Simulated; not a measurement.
**YNi2Ge2: a trial structure relaxed**

Aim: relax YNi2Ge2 from this start, structure listed in a database for this formula (I4/mmm, No. 139), and see where it ends.

Method: DFT PBE, scalar-relativistic, plane waves, PAW.

**1. The starting structure**

The structure is tetragonal, space group I4/mmm (No. 139). Conventional cell: a = 4.047 Å, b = 4.047 Å, c = 9.703 Å, α = 90.00°, β = 90.00°, γ = 90.00°. Around Y (site symmetry 4/mmm) lie 8 Ge at 3.12 Å and 8 Ni at 3.16 Å. Ni (site symmetry -4m2) has 4 Ge at 2.34 Å in its first shell of neighbours. Around Ge (site symmetry 4mm) lie 4 Ni at 2.34 Å and 1 Ge at 2.51 Å.

Coordinates:

```xyz
5
Lattice="-2.0235 2.0235 4.8514 2.0235 -2.0235 4.8514 2.0235 2.0235 -4.8514" Properties=species:S:1:pos:R:3 pbc="T T T"
Y     0.0000    0.0000    0.0000
Ni    2.0235    0.0000    2.4257
Ni    0.0000    2.0235    2.4257
Ge    0.0000    0.0000    6.1066
Ge    0.0000    0.0000    3.5962
```

**2. A first look at the start**

Input file input.yaml:

```yaml
crystal:
  lattice:
    - [-2.0235030808, 2.0235030808, 4.8513910595]
    - [2.0235030808, -2.0235030808, 4.8513910595]
    - [2.0235030808, 2.0235030808, -4.8513910595]
  atoms:
    - { symbol: "Y", position: [0.0, 0.0, 0.0] }
    - { symbol: Ni, position: [0.25, 0.75, 0.5], spin: 2.0 }
    - { symbol: Ni, position: [0.75, 0.25, 0.5], spin: 2.0 }
    - { symbol: Ge, position: [0.62936742, 0.62936742, 0.0] }
    - { symbol: Ge, position: [0.37063258, 0.37063258, 0.0] }
basis:
  ecutwfc: 420
kpoints:
  mp_grid: { grid: [6, 6, 6] }
hamiltonian:
  xc: pbe
scf:
  occupations: { method: gaussian, width: 0.1 }
  lower_state_search: "off"
output:
  forces: true
  stress: true
  eigenvalues: true
  populations: true
magnetization:
  spin_polarized: true
```

The run is started by

```sh
$ dft run input.yaml --threads 1 --pin off --max-ram 2560MiB --backend cpu --events-out ev --progress --plain --runs-dir out
```

Output, cut to the lines that bear on the results:

```text
[...]
SCF converged after 13 iterations
Magnetization: -0.0000 μB (37.5000 up, 37.5000 down)
Absolute magnetization: 0.0000 μB (∫|ρ↑−ρ↓|, with the PAW one-centre terms)
Spin contamination: 0.0000 ħ² per cell (⟨S²⟩ above its minimum at these occupations)
Per-site moments (μB) at R_I (Å): [(-1.5016084897658758e-7, 1.2890025342345561), (-3.127937087294242e-7, 0.9642771889793239), (-3.1279370865831315e-7, 0.9642771889793239), (-1.9219858617517242e-7, 0.9642771889793239), (-1.9219858604087722e-7, 0.9642771889793239)]
Free energy (F): -24121.555446 eV
[...]
E sigma→0 (E₀):  -24121.547441 eV
Entropy (-TS):   -0.016009 eV (-3.202 meV/atom)
Fermi energy:    14.288376 eV
[...]
--- Forces (eV/Å), atoms counted from 1 ---
  atom   1  Y     -0.00000000     0.00000000     0.00000000
  atom   2  Ni    -0.00000000    -0.00000000     0.00000000
  atom   3  Ni     0.00000000    -0.00000000     0.00000000
  atom   4  Ge    -0.00000000     0.00000000    -0.14532696
  atom   5  Ge     0.00000000     0.00000000     0.14532696
[...]
--- Stress (GPa, compression-positive) ---
        3.135731       0.000000       0.000000
        0.000000       3.135731      -0.000000
        0.000000       0.000000       3.357468
  P = ⅓ Tr σ = 3.2096 GPa (32.096 kbar)
--- Band table (eV; the first three rows and the last of 60) ---
[...]
--- Löwdin populations: 5 sites ---
  site symbol       q [e]    m [muB]
     0      Y     10.6221    -0.0000
     1     Ni     17.4829    -0.0000
     2     Ni     17.4829    -0.0000
     3     Ge     14.4958    -0.0000
     4     Ge     14.4958    -0.0000
  spilling = 0.005608 (of n_electrons = 75.000000)
```

Wall time 11 s (1 thread of Intel Xeon 6975P-C (Granite Rapids), shared host); peak memory 0.57 GiB.

Per atom:

```csv
atom,Löwdin electrons
Y1,10.62
Ni2,17.48
Ni3,17.48
Ge4,14.50
Ge5,14.50
```

The Löwdin counts miss 0.42 of the 75 electrons, which the atomic orbitals do not span, so they are no charges.

Read-out: pressure 3.2 GPa, largest force 0.15 eV/Å, gap on this mesh none (metal). The gap decides the next run's mesh: 14×14×14 points.

**3. Full relaxation**

Input file input.yaml:

```yaml
crystal:
  lattice:
    - [-2.0235030808, 2.0235030808, 4.8513910595]
    - [2.0235030808, -2.0235030808, 4.8513910595]
    - [2.0235030808, 2.0235030808, -4.8513910595]
  atoms:
    - { symbol: "Y", position: [0.0, 0.0, 0.0] }
    - { symbol: Ni, position: [0.25, 0.75, 0.5] }
    - { symbol: Ni, position: [0.75, 0.25, 0.5] }
    - { symbol: Ge, position: [0.62936742, 0.62936742, 0.0] }
    - { symbol: Ge, position: [0.37063258, 0.37063258, 0.0] }
basis:
  ecutwfc: 420
kpoints:
  mp_grid: { grid: [14, 14, 14] }
hamiltonian:
  xc: pbe
scf:
  occupations: { method: gaussian, width: 0.1 }
output:
  forces: true
  stress: true
  eigenvalues: true
relax:
  adjacent_minimum: "off"
  f_tol: 0.01
  max_steps: 80
  cell: { stress_tol: 0.05 }
```

The run is started by

```sh
$ dft run input.yaml --threads 1 --pin off --max-ram 2560MiB --backend cpu --events-out ev --progress --plain --runs-dir out
```

Output:

```text
Warning: RAYON_NUM_THREADS=1 ignored (pool sized by the plan → 1); use --threads N
Engine: dft, x86_64-unknown-linux-gnu
Pseudopotentials: kind: paw
Pseudopotential: Y, paw, valence charge 11, recommended cutoff 420 eV (normal), Y.paw
Pseudopotential: Ni, paw, valence charge 18, recommended cutoff 420 eV (normal), Ni.paw
Pseudopotential: Ge, paw, valence charge 14, recommended cutoff 420 eV (normal), Ge.paw
Functional definition: PBE
  parameter kappa = 0.804
  parameter beta = 0.06672455060314922
  exchange = pbe_x(kappa = kappa, mu = beta*pi^2/3)
  correlation = pbe_c(beta = beta)
Crystal: 5 atoms, lattice volume = 79.457 Å³
Basis set: ecut = 420 eV, 1573 PW (Γ), exchange–correlation on 80×80×80 points (8 copies of the dense FFT grid, shifted against one another)
Bands: 45, of which v1, the nominal top of the filled ones, is band 38 counted from 1 (37 counted from 0)
Symmetry: 16 space group operations
Space group: I4/mmm (ITA 139), of the structure as read, at distance tolerance 4.3e-5 Å
k-points: 244 of 2744
Non-local potential: Y, projectors of the file, l = 0: 3, l = 1: 2, l = 2: 2, l = 3: 1
Non-local potential: Ni, projectors of the file, l = 0: 3, l = 1: 2, l = 2: 3, l = 3: 1
Non-local potential: Ge, projectors of the file, l = 0: 2, l = 1: 2, l = 2: 3, l = 3: 1
PAW form: soft (Blöchl's): semilocal exchange-correlation on the pseudo side does not see the compensation charge
PAW one-centre angular grid: Y, 590 points (default); XC on 64 Gauss nodes
PAW one-centre angular grid: Ni, 590 points (default); XC on 64 Gauss nodes
PAW one-centre angular grid: Ge, 590 points (default); XC on 64 Gauss nodes
Initial density: superposition of atomic densities (neutral atoms: chi_scale 0, normalization atom), corrected by the library's trained network
Initial wavefunctions: pseudopotential atomic-orbital guess
Functional: x = pbe(κ = 0.804, μ = 0.2195149727645171), c = pbe(β = 0.06672455060314922)
SCF iter   1: F=—  HF=-24121.550734 eV  |F-HF|=—  |Δ(HF+E_count)|=         —  Δρ=4.33e-3  dr2=1.16e-2  ethr=1.77e-3  ⟨swp⟩=5.8  Hψ=37132  notcnv=0  defer=61
preconditioner: auto → Kerker (q_TF=auto, 2.702 Å⁻¹)  [metal: Δε(μ)=0.007 eV  Ē_g=15.878 eV  σ=0.100 eV  W_gap=0.04  n_scr=32 (ndim 8)  ℏωp=31.5 eV  f_vac=0.000  D(μ)=2.96/eV (n_scr^D=32)]
SCF iter   2: F=—  HF=-24121.550873 eV  |F-HF|=—  |Δ(HF+E_count)|=   1.39e-4  Δρ=1.24e-3  dr2=1.33e-3  ethr=1.55e-5  ⟨swp⟩=2.0  Hψ=20551  notcnv=0  defer=72
SCF iter   3: F=—  HF=-24121.550799 eV  |F-HF|=—  |Δ(HF+E_count)|=   7.38e-5  Δρ=6.20e-4  dr2=3.77e-4  ethr=1.78e-6  ⟨swp⟩=1.2  Hψ=10712  notcnv=0  defer=72
SCF iter   4: F=—  HF=-24121.550775 eV  |F-HF|=—  |Δ(HF+E_count)|=   2.41e-5  Δρ=1.38e-4  dr2=1.64e-5  ethr=5.02e-7  ⟨swp⟩=1.9  Hψ=11540  notcnv=0  defer=72
SCF iter   5: F=—  HF=-24121.550769 eV  |F-HF|=—  |Δ(HF+E_count)|=   5.52e-6  Δρ=3.87e-5  dr2=1.75e-6  ethr=2.19e-8  ⟨swp⟩=2.0  Hψ=14899  notcnv=0  defer=72
SCF iter   6: F=—  HF=-24121.550769 eV  |F-HF|=—  |Δ(HF+E_count)|=   9.00e-9  Δρ=1.67e-5  dr2=2.83e-7  ethr=2.33e-9  ⟨swp⟩=2.0  Hψ=17362  notcnv=0  defer=72
SCF iter   7: F=-24121.550769 eV  HF=-24121.550769 eV  |F-HF|=9.39e-8  |Δ(HF+E_count)|=   9.97e-8  Δρ=7.82e-6  dr2=6.20e-8  ethr=1.33e-10  ⟨swp⟩=7.5  Hψ=44009  notcnv=0
SCF 1 converged in 7 iterations: F = -24121.550769 eV  dr2 = 6.20e-8
relax step   1: F+E_penalty+E_count = -24121.55076898 eV  Δ(F+E_penalty+E_count) = +0.000e0 eV  max|allowed force component| = 1.374e-1 eV/Å  Δτ_max = 0.0000 Å  P = +3.248 GPa  Ω = 79.457 Å³  (7 SCF iters, dr2 threshold 1.00e-7 eV, accepted)
Crystal: 5 atoms, lattice volume = 81.252 Å³
Basis set: ecut = 420 eV, 1637 PW (Γ), exchange–correlation on 80×80×80 points (8 copies of the dense FFT grid, shifted against one another)
Initial density: handed on by an earlier stage of this run
Initial wavefunctions: those handed on with the density
iter 1 solved again at ethr=2.67e-6 eV; its pass at ethr=3.10e-3 eV (dr2=2.01e-3 eV) is discarded
SCF iter   1: F=—  HF=-24121.569991 eV  |F-HF|=—  |Δ(HF+E_count)|=         —  Δρ=1.68e-3  dr2=2.06e-3  ethr=2.67e-6  ⟨swp⟩=2.0  Hψ=52556  notcnv=0
preconditioner: auto → Kerker (q_TF=auto, 2.692 Å⁻¹)  [metal: Δε(μ)=0.013 eV  Ē_g=15.787 eV  σ=0.100 eV  W_gap=0.07  n_scr=32 (ndim 8)  ℏωp=31.1 eV  f_vac=0.000  D(μ)=3.13/eV (n_scr^D=32)]
SCF iter   2: F=—  HF=-24121.569737 eV  |F-HF|=—  |Δ(HF+E_count)|=   2.54e-4  Δρ=6.77e-4  dr2=4.88e-4  ethr=2.67e-6  ⟨swp⟩=1.0  Hψ=10990  notcnv=0
SCF iter   3: F=—  HF=-24121.569627 eV  |F-HF|=—  |Δ(HF+E_count)|=   1.10e-4  Δρ=2.49e-4  dr2=7.31e-5  ethr=6.50e-7  ⟨swp⟩=2.1  Hψ=14384  notcnv=0
SCF iter   4: F=—  HF=-24121.569610 eV  |F-HF|=—  |Δ(HF+E_count)|=   1.72e-5  Δρ=8.55e-5  dr2=6.77e-6  ethr=9.75e-8  ⟨swp⟩=2.0  Hψ=17932  notcnv=0
SCF iter   5: F=—  HF=-24121.569608 eV  |F-HF|=—  |Δ(HF+E_count)|=   1.87e-6  Δρ=4.93e-5  dr2=2.07e-6  ethr=9.02e-9  ⟨swp⟩=2.0  Hψ=14657  notcnv=0
SCF iter   6: F=-24121.569608 eV  HF=-24121.569608 eV  |F-HF|=8.31e-9  |Δ(HF+E_count)|=   3.14e-7  Δρ=1.24e-5  dr2=1.14e-7  ethr=6.67e-10  ⟨swp⟩=3.1  Hψ=44750  notcnv=0
SCF 2 converged in 6 iterations: F = -24121.569608 eV  dr2 = 1.14e-7
relax step   2: F+E_penalty+E_count = -24121.56960794 eV  Δ(F+E_penalty+E_count) = -1.884e-2 eV  max|allowed force component| = 1.270e-1 eV/Å  Δτ_max = 0.0040 Å  P = +0.417 GPa  Ω = 81.252 Å³  energy of the carried Pulay correction = -4.328e-4 eV  (6 SCF iters, dr2 threshold 5.00e-7 eV, accepted)
Crystal: 5 atoms, lattice volume = 81.434 Å³
iter 1 solved again at ethr=2.05e-7 eV; its pass at ethr=3.10e-3 eV (dr2=1.54e-4 eV) is discarded
SCF iter   1: F=—  HF=-24121.570700 eV  |F-HF|=—  |Δ(HF+E_count)|=         —  Δρ=4.11e-4  dr2=1.53e-4  ethr=2.05e-7  ⟨swp⟩=2.0  Hψ=45171  notcnv=0
preconditioner: auto → Kerker (q_TF=auto, 2.691 Å⁻¹)  [metal: Δε(μ)=0.007 eV  Ē_g=15.756 eV  σ=0.100 eV  W_gap=0.04  n_scr=32 (ndim 8)  ℏωp=31.1 eV  f_vac=0.000  D(μ)=3.16/eV (n_scr^D=32)]
SCF iter   2: F=—  HF=-24121.570687 eV  |F-HF|=—  |Δ(HF+E_count)|=   1.31e-5  Δρ=2.39e-4  dr2=7.20e-5  ethr=2.04e-7  ⟨swp⟩=1.0  Hψ=10980  notcnv=0
SCF iter   3: F=—  HF=-24121.570674 eV  |F-HF|=—  |Δ(HF+E_count)|=   1.28e-5  Δρ=4.62e-5  dr2=2.72e-6  ethr=9.60e-8  ⟨swp⟩=2.0  Hψ=14177  notcnv=0
iter 4 did not close the SCF: its close was put off for the readings that it lacked (scf_convergence_deferred on its scf_iter line)
SCF iter   4: F=-24121.570674 eV  HF=-24121.570674 eV  |F-HF|=5.13e-7  |Δ(HF+E_count)|=   3.34e-7  Δρ=2.24e-5  dr2=2.88e-7  ethr=3.62e-9  ⟨swp⟩=2.0  Hψ=17835  notcnv=0
iter 5 did not close the SCF: its close was put off for the readings that it lacked (scf_convergence_deferred on its scf_iter line)
SCF iter   5: F=-24121.570674 eV  HF=-24121.570674 eV  |F-HF|=1.92e-8  |Δ(HF+E_count)|=   1.72e-7  Δρ=6.15e-6  dr2=4.01e-8  ethr=3.84e-10  ⟨swp⟩=2.0  Hψ=16899  notcnv=0
SCF iter   6: F=-24121.570674 eV  HF=-24121.570674 eV  |F-HF|=6.84e-9  |Δ(HF+E_count)|=   4.58e-9  Δρ=3.48e-6  dr2=8.32e-9  ethr=5.35e-11  ⟨swp⟩=2.0  Hψ=36900  notcnv=0
SCF 3 converged in 6 iterations: F = -24121.570674 eV  dr2 = 8.32e-9
relax step   3: F+E_penalty+E_count = -24121.57067390 eV  Δ(F+E_penalty+E_count) = -1.066e-3 eV  max|allowed force component| = 5.372e-2 eV/Å  Δτ_max = 0.0048 Å  P = +0.056 GPa  Ω = 81.434 Å³  energy of the carried Pulay correction = -4.762e-4 eV  (6 SCF iters, dr2 threshold 5.00e-7 eV, accepted)
Crystal: 5 atoms, lattice volume = 81.436 Å³
iter 1 solved again at ethr=2.28e-7 eV; its pass at ethr=3.10e-3 eV (dr2=1.71e-4 eV) is discarded
SCF iter   1: F=—  HF=-24121.570912 eV  |F-HF|=—  |Δ(HF+E_count)|=         —  Δρ=4.30e-4  dr2=1.74e-4  ethr=2.28e-7  ⟨swp⟩=2.0  Hψ=44855  notcnv=0
preconditioner: auto → Kerker (q_TF=auto, 2.691 Å⁻¹)  [metal: Δε(μ)=0.011 eV  Ē_g=15.753 eV  σ=0.100 eV  W_gap=0.06  n_scr=32 (ndim 8)  ℏωp=31.1 eV  f_vac=0.000  D(μ)=3.17/eV (n_scr^D=32)]
SCF iter   2: F=—  HF=-24121.570900 eV  |F-HF|=—  |Δ(HF+E_count)|=   1.14e-5  Δρ=2.16e-4  dr2=6.21e-5  ethr=2.28e-7  ⟨swp⟩=1.0  Hψ=10980  notcnv=0
SCF iter   3: F=—  HF=-24121.570892 eV  |F-HF|=—  |Δ(HF+E_count)|=   8.39e-6  Δρ=8.31e-5  dr2=8.58e-6  ethr=8.28e-8  ⟨swp⟩=1.7  Hψ=12192  notcnv=0
SCF iter   4: F=—  HF=-24121.570891 eV  |F-HF|=—  |Δ(HF+E_count)|=   1.16e-6  Δρ=3.04e-5  dr2=5.67e-7  ethr=1.14e-8  ⟨swp⟩=2.0  Hψ=12674  notcnv=0
iter 5 did not close the SCF: its close was put off for the readings that it lacked (scf_convergence_deferred on its scf_iter line)
SCF iter   5: F=-24121.570891 eV  HF=-24121.570891 eV  |F-HF|=3.62e-8  |Δ(HF+E_count)|=   1.20e-7  Δρ=5.99e-6  dr2=2.56e-8  ethr=7.56e-10  ⟨swp⟩=2.0  Hψ=18148  notcnv=0
SCF iter   6: F=-24121.570891 eV  HF=-24121.570891 eV  |F-HF|=9.93e-9  |Δ(HF+E_count)|=   1.03e-8  Δρ=3.12e-6  dr2=7.26e-9  ethr=3.42e-11  ⟨swp⟩=2.1  Hψ=35188  notcnv=0
SCF 4 converged in 6 iterations: F = -24121.570891 eV  dr2 = 7.26e-9
relax step   4: F+E_penalty+E_count = -24121.57089067 eV  Δ(F+E_penalty+E_count) = -2.168e-4 eV  max|allowed force component| = 8.685e-4 eV/Å  Δτ_max = 0.0041 Å  P = -0.013 GPa  Ω = 81.436 Å³  energy of the carried Pulay correction = -4.766e-4 eV  (6 SCF iters, dr2 threshold 1.80e-7 eV, accepted)
Initial wavefunctions: pseudopotential atomic-orbital guess (no wavefunctions were taken with the density)
iter 1 solved again at ethr=1.62e-7 eV; its pass at ethr=3.10e-3 eV (dr2=1.21e-4 eV) is discarded
SCF iter   1: F=—  HF=-24121.569650 eV  |F-HF|=—  |Δ(HF+E_count)|=         —  Δρ=6.99e-4  dr2=8.63e-6  ethr=1.62e-7  ⟨swp⟩=3.0  Hψ=66782  notcnv=0
preconditioner: auto → Kerker (q_TF=auto, 2.691 Å⁻¹)  [metal: Δε(μ)=0.007 eV  Ē_g=15.755 eV  σ=0.100 eV  W_gap=0.04  n_scr=32 (ndim 8)  ℏωp=31.1 eV  f_vac=0.000  D(μ)=3.17/eV (n_scr^D=32)]
SCF iter   2: F=—  HF=-24121.570907 eV  |F-HF|=—  |Δ(HF+E_count)|=   1.26e-3  Δρ=3.55e-4  dr2=2.17e-6  ethr=1.15e-8  ⟨swp⟩=1.5  Hψ=11115  notcnv=0
SCF iter   3: F=—  HF=-24121.571342 eV  |F-HF|=—  |Δ(HF+E_count)|=   4.35e-4  Δρ=1.03e-5  dr2=1.54e-8  ethr=2.89e-9  ⟨swp⟩=2.0  Hψ=14049  notcnv=0
SCF iter   4: F=—  HF=-24121.571342 eV  |F-HF|=—  |Δ(HF+E_count)|=   2.47e-7  Δρ=2.43e-6  dr2=3.21e-9  ethr=2.05e-11  ⟨swp⟩=2.0  Hψ=19975  notcnv=0
SCF iter   5: F=—  HF=-24121.571342 eV  |F-HF|=—  |Δ(HF+E_count)|=   5.61e-9  Δρ=1.40e-6  dr2=1.69e-9  ethr=4.28e-12  ⟨swp⟩=2.0  Hψ=13420  notcnv=0
SCF iter   6: F=—  HF=-24121.571342 eV  |F-HF|=—  |Δ(HF+E_count)|=  3.17e-10  Δρ=6.90e-7  dr2=5.39e-10  ethr=2.25e-12  ⟨swp⟩=1.0  Hψ=10980  notcnv=0
SCF iter   7: F=-24121.571342 eV  HF=-24121.571342 eV  |F-HF|=2.91e-11  |Δ(HF+E_count)|=  4.00e-11  Δρ=1.40e-7  dr2=4.38e-11  ethr=1.00e-12  ⟨swp⟩=3.0  Hψ=38910  notcnv=0
SCF 5 converged in 7 iterations: F = -24121.571342 eV  dr2 = 4.38e-11
relax step   5: F+E_penalty+E_count = -24121.57134200 eV  Δ(F+E_penalty+E_count) = -4.513e-4 eV  max|allowed force component| = 8.268e-4 eV/Å  Δτ_max = 0.0000 Å  P = -0.015 GPa  Ω = 81.436 Å³  stress off target by 1.71e-2 GPa  SCF on the basis re-selected at this cell (its energy is not comparable with the rows above)  (7 SCF iters)
basis re-selected at this cell: Δ(F+E_penalty+E_count) = -4.513e-4 eV, ΔP = -0.002 GPa vs the last step (what re-selecting the basis moved, of the pressure what is left beyond the Pulay correction that the steps carried, after the strain that the cell walked since its last selection, with what the two solves' SCF thresholds leave and, on support functions, any second-order correction that the steps lacked; it is no measure of the basis error at this ecutwfc). This SCF's stress stands 1.71e-2 GPa from its target on what of the cell is left free (relax.cell.stress_tol is 5.00e-2 GPa) and its largest allowed force component is 8.27e-4 eV/Å (relax.f_tol is 1.00e-2 eV/Å): within both
SCF converged after 7 iterations
Free energy (F): -24121.571342 eV
Harris-Foulkes:  -24121.571342 eV  (|F-HF|=2.91e-11)
Internal energy: -24121.555499 eV  (E = F + TS)
E sigma→0 (E₀):  -24121.563420 eV
Entropy (-TS):   -0.015843 eV (-3.169 meV/atom)
Fermi energy:    13.868078 eV
--- Per-component energies (eV) ---
  E_band       = -936.164166
  E_kinetic    = 1099.531176
  E_local      = -13995.248771  (includes V_loc(G=0)·N_el)
  E_nonlocal   = 2164.857063
  E_hartree    = 6044.883621
  E_xc         = -496.777624
  E_vxc        = -550.805623  (∫ρ·V_xc dr)
  E_paw        = -10132.445756  (= ΣΔE_a)
  E_vpaw       = -1744.267340  (= ΣTr[D̂ρ^β])
  E_aug_tail   = 0.001558  (compensation charges beyond the density's cutoff)
  E_ewald      = -8806.356765
  E_smearing   = -0.015843  (= −TS)
  E_closure    = 0.000000  (closes the sum)
  Σ components = -24121.571342   (vs F -24121.571342, Δ=0.00e0)
--- Forces (eV/Å), atoms counted from 1 ---
  atom   1  Y     -0.00000000     0.00000000     0.00000000
  atom   2  Ni    -0.00000000     0.00000000     0.00000000
  atom   3  Ni     0.00000000     0.00000000     0.00000000
  atom   4  Ge     0.00000000    -0.00000000    -0.00082685
  atom   5  Ge     0.00000000    -0.00000000     0.00082685
  max |Σ_I F_I| component: 1.39e-17 eV/Å
--- Stress (GPa, compression-positive) ---
       -0.017078       0.000000      -0.000000
        0.000000      -0.017078       0.000000
        0.000000      -0.000000      -0.010764
  P = ⅓ Tr σ = -0.0150 GPa (-0.150 kbar)
--- Band table (eV; the first three rows and the last of 244) ---
  k-point 0: bands = ["-89.2096", "-89.2067", "-49.6333", "-49.6293", "-49.6262", "-49.6262", "-49.6055", "-49.6055", "-28.6949", "-10.4216", "-10.3566", "-10.3566", "-10.2877", "-10.2877", "-10.2849", "-10.2796", "-10.2700", "-10.2525", "-10.2481", "-8.6949", "-8.6692", "-8.6692", "2.4425", "6.4892", "8.4346", "10.7347", "10.7347", "11.2206", "11.3896", "11.7507", "11.7507", "12.3045", "12.5200", "12.6393", "12.6724", "12.6724", "13.1366", "13.5565", "15.7216", "15.7216", "16.7142", "17.5672", "17.6747", "18.1083", "18.2249"]
  k-point 1: bands = ["-89.2096", "-89.2068", "-49.6332", "-49.6294", "-49.6264", "-49.6251", "-49.6066", "-49.6054", "-28.6945", "-10.4217", "-10.3569", "-10.3564", "-10.2880", "-10.2875", "-10.2846", "-10.2791", "-10.2709", "-10.2528", "-10.2474", "-8.6942", "-8.6749", "-8.6732", "2.5268", "6.4647", "8.5081", "10.5842", "10.7404", "11.2624", "11.3652", "11.5176", "11.8626", "12.2782", "12.5204", "12.5463", "12.6026", "12.6565", "13.2688", "13.4789", "15.0449", "15.9486", "17.0185", "17.6890", "17.9115", "18.2012", "18.4077"]
  k-point 2: bands = ["-89.2094", "-89.2070", "-49.6329", "-49.6297", "-49.6267", "-49.6220", "-49.6098", "-49.6051", "-28.6932", "-10.4218", "-10.3577", "-10.3564", "-10.2888", "-10.2869", "-10.2840", "-10.2777", "-10.2729", "-10.2542", "-10.2453", "-8.6921", "-8.6901", "-8.6846", "2.7664", "6.4056", "8.6854", "10.2502", "10.7600", "10.9270", "11.3419", "11.3594", "12.0723", "12.2548", "12.4161", "12.4946", "12.5040", "12.6085", "13.3281", "13.3957", "14.3114", "16.5034", "17.2185", "17.2203", "18.1419", "18.5790", "19.5317"]
  k-point 243: bands = ["-89.2096", "-89.2067", "-49.6333", "-49.6293", "-49.6262", "-49.6262", "-49.6055", "-49.6055", "-28.6947", "-10.4256", "-10.3633", "-10.3633", "-10.2895", "-10.2801", "-10.2801", "-10.2750", "-10.2621", "-10.2603", "-10.2398", "-8.7145", "-8.6704", "-8.6704", "3.7742", "3.9409", "9.5761", "10.7646", "10.7646", "11.2489", "11.4252", "11.4252", "11.4588", "11.6161", "12.6400", "12.9829", "12.9829", "13.1365", "14.3613", "14.4841", "16.4961", "16.4961", "16.6174", "16.7125", "16.9202", "17.8854", "19.0255"]
--- Relaxed structure (4 steps of the walk, 4 accepted, 1 SCFs on fresh bases) ---
  F+E_penalty+E_count = -24121.57134200 eV   max|allowed force component| = 8.268e-4 eV/Å   (the final SCF, on the basis selected at the relaxed cell)
  cell:  # Å, volume = 81.4358 Å³
    - [-2.0356509392817106, 2.0356509392817106, 4.9130204219725355]
    - [2.0356509392817106, -2.0356509392817106, 4.9130204219725355]
    - [2.0356509392817106, 2.0356509392817106, -4.9130204219725355]
  atoms:
    - { symbol: Y, position: [-1.7878619293943258e-20, -1.7878619293943252e-20, -5.941189780633666e-35] }
    - { symbol: Ni, position: [0.24999999999999994, 0.7500000000000001, 0.5000000000000001] }
    - { symbol: Ni, position: [0.7500000000000001, 0.24999999999999994, 0.5000000000000001] }
    - { symbol: Ge, position: [0.6288644903018273, 0.6288644903018273, 5.849978274110111e-35] }
    - { symbol: Ge, position: [0.3711355096981727, 0.3711355096981727, 3.7864532122476326e-35] }
```

It took 2 min on 1 thread of Intel Xeon 6975P-C (Granite Rapids), shared host; peak memory 0.94 GiB.

Relaxation path:

```csv
step,energy from step 1 (eV/cell),largest force component (eV/Å),pressure (GPa),volume (Å³)
1,0.0000,0.1374,3.25,79.46
2,-0.0188,0.1270,0.42,81.25
3,-0.0199,0.0537,0.06,81.43
4,-0.0201,0.0009,-0.01,81.44
5,-0.0206,0.0008,-0.01,81.44
```

Step 1 is the start. Step 5 repeats the geometry before it on a plane-wave basis chosen anew for that cell, so its energy need not be comparable with the rows above.

Lengths and angles in the start's conventional setting:

|  | before | after | change |
| --- | --- | --- | --- |
| a (Å) | 4.047 | 4.071 | +0.6 % |
| b (Å) | 4.047 | 4.071 | +0.6 % |
| c (Å) | 9.703 | 9.826 | +1.3 % |
| volume (Å³/atom) | 15.89 | 16.29 | +2.5 % |
| shortest distance (Å) | 2.338 | 2.358 | +0.9 % |
| space group (0.01 Å) | I4/mmm | I4/mmm | same |

The run keeps the 16 symmetry operations of the start, so it could not have lowered the symmetry.

(Continued in part 2 of 2.)
